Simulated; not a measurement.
# InP: a line through a two-coordinate scan

How does the energy of InP (P6_3mc, No. 186; 4 atoms in the cell) vary with lattice constant a (and b), at lattice constant c = 6.867 Å?

Program: an electronic-structure code. Level of theory: DFT LDA, scalar-relativistic, plane waves, PAW. These are calculated values, not measurements.

17 further runs of the same task are left out: 17 set aside as unsound or not needed.

## (1) The starting structure

The structure is hexagonal, space group P6_3mc (No. 186). The conventional cell has a = 4.111 Å, b = 4.111 Å, c = 6.754 Å, α = 90.00°, β = 90.00°, γ = 120.00°. In (site symmetry 3m) is surrounded by 4 P at 2.52 to 2.53 Å. P (site symmetry 3m) is surrounded by 4 In at 2.52 to 2.53 Å.

Structure file:

```cif
data_structure
_symmetry_space_group_name_H-M 'P 1'
_symmetry_Int_Tables_number 1
_cell_length_a 4.1109
_cell_length_b 4.1109
_cell_length_c 6.7544
_cell_angle_alpha 90.000
_cell_angle_beta 90.000
_cell_angle_gamma 120.000
_cell_volume 98.85
loop_
_atom_site_label
_atom_site_type_symbol
_atom_site_fract_x
_atom_site_fract_y
_atom_site_fract_z
_atom_site_occupancy
In1 In 0.66667 0.33333 0.50033 1
In2 In 0.33333 0.66667 0.00033 1
P1 P 0.66667 0.33333 0.87467 1
P2 P 0.33333 0.66667 0.37467 1
```

It goes back to an entry of the Materials Project, which need not be the stable form.

This cell was relaxed beforehand with the same method: volume 24.71 Å³/atom, gap on the mesh 0.64 eV.

## (2) The scan

The energy is mapped over the lattice constants a and c of the conventional cell.

- lattice constant a (and b): 7 values from 3.905 to 4.316 Å
- lattice constant c: 7 values from 6.417 to 7.092 Å

Nothing else is relaxed (fractional coordinates fixed). Energies count from the relaxed crystal. Points are written as (first, second).

## (3) Grid point (3.905 Å, 6.867 Å)

Contents of input.yaml:

```yaml
crystal:
  lattice:
    - [3.9054, 0.0, 0.0]
    - [-1.9527, 3.3821756119, 0.0]
    - [0.0, 0.0, 6.8669]
  atoms:
    - { symbol: In, position: [0.6666666667, 0.3333333333, 0.5003281231] }
    - { symbol: In, position: [0.3333333333, 0.6666666667, 0.0003281231] }
    - { symbol: P, position: [0.6666666667, 0.3333333333, 0.8746728769] }
    - { symbol: P, position: [0.3333333333, 0.6666666667, 0.3746728769] }
basis:
  ecutwfc: 420
kpoints:
  mp_grid: { grid: [9, 9, 4] }
hamiltonian:
  xc: lda
  pseudopotentials: { kind: paw, paw: { folder: soft_1 } }
scf:
  occupations: { method: gaussian, width: 0.05 }
output:
  forces: true
  stress: true
  eigenvalues: true
```

Launch:

```sh
> dft run input.yaml --threads 1 --pin off --max-ram 2048MiB --backend cpu --events-out ev --progress --plain --runs-dir out
```

Standard output, shortened:

```text
Warning: <dir> the record states the generating functional pbe (its physics header spells it `PBE`), which answers neither for hamiltonian.xc's functional nor for the lda family's — results may be inconsistent (PPs are generated against a specific XC)
[...]
Warning: RAYON_NUM_THREADS=1 ignored (pool sized by the plan → 1); use --threads N
[...]
Pseudopotentials: kind: paw
Pseudopotential: In, paw, valence charge 13, recommended cutoff 420 eV (normal), <dir>
Pseudopotential: P, paw, valence charge 5, recommended cutoff 420 eV (normal), <dir>
Functional definition: SPW92
[...]
Crystal: 4 atoms, lattice volume = 90.703 Å³
Basis set: ecut = 420 eV, 1799 PW (Γ)
Bands: 22, of which v1, the nominal top of the filled ones, is band 18 counted from 1 (17 counted from 0)
Symmetry: 12 space group operations
Space group: P63mc (ITA 186), of the structure as read, at distance tolerance 4.5e-5 Å
k-points: 36 of 324 (time reversal used)
[...]
SCF iter   1: F=—  HF=-12367.483238 eV  |F-HF|=—  |Δ(HF+E_count)|=         —  Δρ=3.77e-2  dr2=1.89e0  ethr=3.10e-3  ⟨swp⟩=8.3  Hψ=4767  notcnv=0
[...]
SCF iter   8: F=-12366.848000 eV  HF=-12366.848000 eV  |F-HF|=9.51e-10  |Δ(HF+E_count)|=   5.17e-8  Δρ=1.47e-6  dr2=2.54e-9  ethr=2.16e-10  ⟨swp⟩=3.2  Hψ=2682  notcnv=0
[...]
SCF converged after 8 iterations
Free energy (F): -12366.848000 eV
[...]
E sigma→0 (E₀):  -12366.848000 eV
Fermi energy:    8.710340 eV
[...]
--- Forces (eV/Å), atoms counted from 1 ---
  atom   1  In     0.00000000     0.00000000     0.82569124
  atom   2  In     0.00000000    -0.00000000     0.82569124
  atom   3  P     -0.00000000     0.00000000    -0.82569657
  atom   4  P     -0.00000000    -0.00000000    -0.82569657
[...]
--- Stress (GPa, compression-positive) ---
       12.196943       0.000000       0.000000
        0.000000      12.196943       0.000000
        0.000000      -0.000000      -0.215227
  P = ⅓ Tr σ = 8.0596 GPa (80.596 kbar)
--- Band table (eV; the first three rows and the last of 36) ---
  k-point 0: bands = ["-6.4129", "-6.2961", "-6.2961", "-6.2730", "-6.2730", "-6.2657", "-6.0841", "-6.0841", "-6.0468", "-6.0468", "-4.1583", "-2.3958", "1.7905", "7.3411", "7.3411", "7.8926", "8.3260", "8.3260", "9.0924", "10.0914", "11.9040", "12.3675"]
[...]
```

Run time: 6.4 s. Hardware: 1 thread of AMD EPYC 7R43 (Zen 3), shared host; peak memory 0.38 GiB.

Energy on the map's scale: 85 meV/atom.

## (4) Grid point (3.974 Å, 6.867 Å)

Edit input.yaml of step 3 so:

```diff
@@ -2,4 +2,4 @@
   lattice:
-    - [3.9054, 0.0, 0.0]
-    - [-1.9527, 3.3821756119, 0.0]
+    - [3.9739, 0.0, 0.0]
+    - [-1.98695, 3.4414983521, 0.0]
     - [0.0, 0.0, 6.8669]
```

Launch:

```sh
> dft run input.yaml --threads 1 --pin off --max-ram 2048MiB --backend cpu --events-out ev --progress --plain --runs-dir out
```

Standard output, shortened:

```text
[...]
SCF converged after 8 iterations
Free energy (F): -12367.040875 eV
[...]
E sigma→0 (E₀):  -12367.040875 eV
Fermi energy:    8.166634 eV
[...]
--- Forces (eV/Å), atoms counted from 1 ---
  atom   1  In     0.00000000     0.00000000     0.54477089
  atom   2  In    -0.00000000    -0.00000000     0.54477089
  atom   3  P      0.00000000     0.00000000    -0.54477935
  atom   4  P     -0.00000000    -0.00000000    -0.54477935
[...]
--- Stress (GPa, compression-positive) ---
        7.222649       0.000000       0.000000
       -0.000000       7.222649      -0.000000
        0.000000      -0.000000      -1.227300
  P = ⅓ Tr σ = 4.4060 GPa (44.060 kbar)
--- Band table (eV; the first three rows and the last of 36) ---
  k-point 0: bands = ["-6.7847", "-6.6700", "-6.6700", "-6.6488", "-6.6474", "-6.6474", "-6.4862", "-6.4862", "-6.4504", "-6.4504", "-4.3760", "-2.6400", "1.5019", "6.8128", "6.8128", "7.4795", "7.8030", "7.8030", "8.5279", "9.3644", "11.4856", "11.7940"]
[...]
```

It took 5.7 s on 1 thread of AMD EPYC 7R43 (Zen 3), shared host; peak memory 0.38 GiB.

On the map this point reads 36 meV/atom.

## (5) Grid point (4.042 Å, 6.867 Å)

Edit input.yaml of step 4 so:

```diff
@@ -2,4 +2,4 @@
   lattice:
-    - [3.9739, 0.0, 0.0]
-    - [-1.98695, 3.4414983521, 0.0]
+    - [4.0424, 0.0, 0.0]
+    - [-2.0212, 3.5008210923, 0.0]
     - [0.0, 0.0, 6.8669]
```

Launch:

```sh
> dft run input.yaml --threads 1 --pin off --max-ram 2048MiB --backend cpu --events-out ev --progress --plain --runs-dir out
```

Standard output, shortened:

```text
Warning: <dir> the record states the generating functional pbe (its physics header spells it `PBE`), which answers neither for hamiltonian.xc's functional nor for the lda family's — results may be inconsistent (PPs are generated against a specific XC)
[...]
Warning: RAYON_NUM_THREADS=1 ignored (pool sized by the plan → 1); use --threads N
[...]
[... 4 set-up lines as earlier in the session ...]
[...]
Crystal: 4 atoms, lattice volume = 97.178 Å³
Basis set: ecut = 420 eV, 1907 PW (Γ)
Bands: 22, of which v1, the nominal top of the filled ones, is band 18 counted from 1 (17 counted from 0)
[... 1 set-up line as earlier in the session ...]
Space group: P63mc (ITA 186), of the structure as read, at distance tolerance 4.6e-5 Å
k-points: 36 of 324 (time reversal used)
[...]
SCF iter   1: F=—  HF=-12367.691966 eV  |F-HF|=—  |Δ(HF+E_count)|=         —  Δρ=3.41e-2  dr2=1.67e0  ethr=3.10e-3  ⟨swp⟩=7.6  Hψ=4496  notcnv=0
[...]
SCF iter   8: F=-12367.144492 eV  HF=-12367.144492 eV  |F-HF|=8.79e-10  |Δ(HF+E_count)|=   4.50e-8  Δρ=1.36e-6  dr2=2.47e-9  ethr=1.89e-10  ⟨swp⟩=2.6  Hψ=2666  notcnv=0
[...]
SCF converged after 8 iterations
Free energy (F): -12367.144492 eV
[...]
E sigma→0 (E₀):  -12367.144492 eV
Fermi energy:    7.632954 eV
[...]
--- Forces (eV/Å), atoms counted from 1 ---
  atom   1  In     0.00000000    -0.00000000     0.31675944
  atom   2  In     0.00000000     0.00000000     0.31675944
  atom   3  P     -0.00000000    -0.00000000    -0.31677039
  atom   4  P     -0.00000000     0.00000000    -0.31677039
[...]
--- Stress (GPa, compression-positive) ---
        3.086337       0.000000      -0.000000
        0.000000       3.086337      -0.000000
        0.000000      -0.000000      -2.034290
  P = ⅓ Tr σ = 1.3795 GPa (13.795 kbar)
--- Band table (eV; the first three rows and the last of 36) ---
  k-point 0: bands = ["-7.1471", "-7.0334", "-7.0334", "-7.0217", "-7.0114", "-7.0114", "-6.8744", "-6.8744", "-6.8402", "-6.8402", "-4.5834", "-2.8745", "1.2238", "6.3185", "6.3185", "7.0787", "7.3141", "7.3141", "7.9491", "8.6783", "11.1245", "11.2511"]
[...]
```

Run time: 6.6 s. Hardware: 1 thread of AMD EPYC 7R43 (Zen 3), shared host; peak memory 0.38 GiB.

Energy on the map's scale: 10 meV/atom.

## (6) The run at (4.111 Å, 6.867 Å)

Edit input.yaml of step 5 so:

```diff
@@ -2,4 +2,4 @@
   lattice:
-    - [4.0424, 0.0, 0.0]
-    - [-2.0212, 3.5008210923, 0.0]
+    - [4.110940155, 0.0, 0.0]
+    - [-2.0554700775, 3.5601786077, 0.0]
     - [0.0, 0.0, 6.8669]
```

Launch:

```sh
> dft run input.yaml --threads 1 --pin off --max-ram 2048MiB --backend cpu --events-out ev --progress --plain --runs-dir out
```

Standard output, shortened:

```text
[...]
SCF converged after 8 iterations
Free energy (F): -12367.171797 eV
[...]
E sigma→0 (E₀):  -12367.171797 eV
Fermi energy:    7.113167 eV
[...]
--- Forces (eV/Å), atoms counted from 1 ---
  atom   1  In     0.00000000     0.00000000     0.13354669
  atom   2  In     0.00000000    -0.00000000     0.13354669
  atom   3  P      0.00000000     0.00000000    -0.13354687
  atom   4  P      0.00000000    -0.00000000    -0.13354687
[...]
--- Stress (GPa, compression-positive) ---
       -0.332642       0.000000       0.000000
        0.000000      -0.332642       0.000000
       -0.000000       0.000000      -2.673974
  P = ⅓ Tr σ = -1.1131 GPa (-11.131 kbar)
--- Band table (eV; the first three rows and the last of 36) ---
  k-point 0: bands = ["-7.4999", "-7.3866", "-7.3866", "-7.3842", "-7.3654", "-7.3654", "-7.2494", "-7.2494", "-7.2167", "-7.2167", "-4.7819", "-3.1008", "0.9552", "5.8554", "5.8554", "6.6894", "6.8563", "6.8563", "7.3667", "8.0313", "10.7366", "10.7366"]
[...]
```

Wall time 6.3 s (1 thread of AMD EPYC 7R43 (Zen 3), shared host); peak memory 0.39 GiB.

On the map this point reads 3.6 meV/atom.

## (7) Grid point (4.179 Å, 6.867 Å)

Edit input.yaml of step 6 so:

```diff
@@ -2,4 +2,4 @@
   lattice:
-    - [4.110940155, 0.0, 0.0]
-    - [-2.0554700775, 3.5601786077, 0.0]
+    - [4.1795, 0.0, 0.0]
+    - [-2.08975, 3.6195531751, 0.0]
     - [0.0, 0.0, 6.8669]
```

Launch:

```sh
> dft run input.yaml --threads 1 --pin off --max-ram 2048MiB --backend cpu --events-out ev --progress --plain --runs-dir out
```

Standard output, shortened:

```text
[...]
SCF converged after 7 iterations
Free energy (F): -12367.134137 eV
[...]
E sigma→0 (E₀):  -12367.134137 eV
Fermi energy:    6.610781 eV
[...]
--- Forces (eV/Å), atoms counted from 1 ---
  atom   1  In     0.00000000     0.00000000    -0.01174462
  atom   2  In     0.00000000    -0.00000000    -0.01174462
  atom   3  P      0.00000000     0.00000000     0.01174396
  atom   4  P     -0.00000000    -0.00000000     0.01174396
[...]
--- Stress (GPa, compression-positive) ---
       -3.134983       0.000000       0.000000
        0.000000      -3.134983       0.000000
        0.000000       0.000000      -3.176555
  P = ⅓ Tr σ = -3.1488 GPa (-31.488 kbar)
--- Band table (eV; the first three rows and the last of 36) ---
  k-point 0: bands = ["-7.8430", "-7.7361", "-7.7297", "-7.7297", "-7.7092", "-7.7092", "-7.6114", "-7.6114", "-7.5803", "-7.5803", "-4.9725", "-3.3199", "0.6956", "5.4212", "5.4212", "6.3114", "6.4274", "6.4274", "6.7896", "7.4224", "10.2487", "10.2487"]
[...]
```

Wall time 6 s (1 thread of AMD EPYC 7R43 (Zen 3), shared host); peak memory 0.38 GiB.

That is 13 meV/atom from the zero.

[end of part 1 of 2]
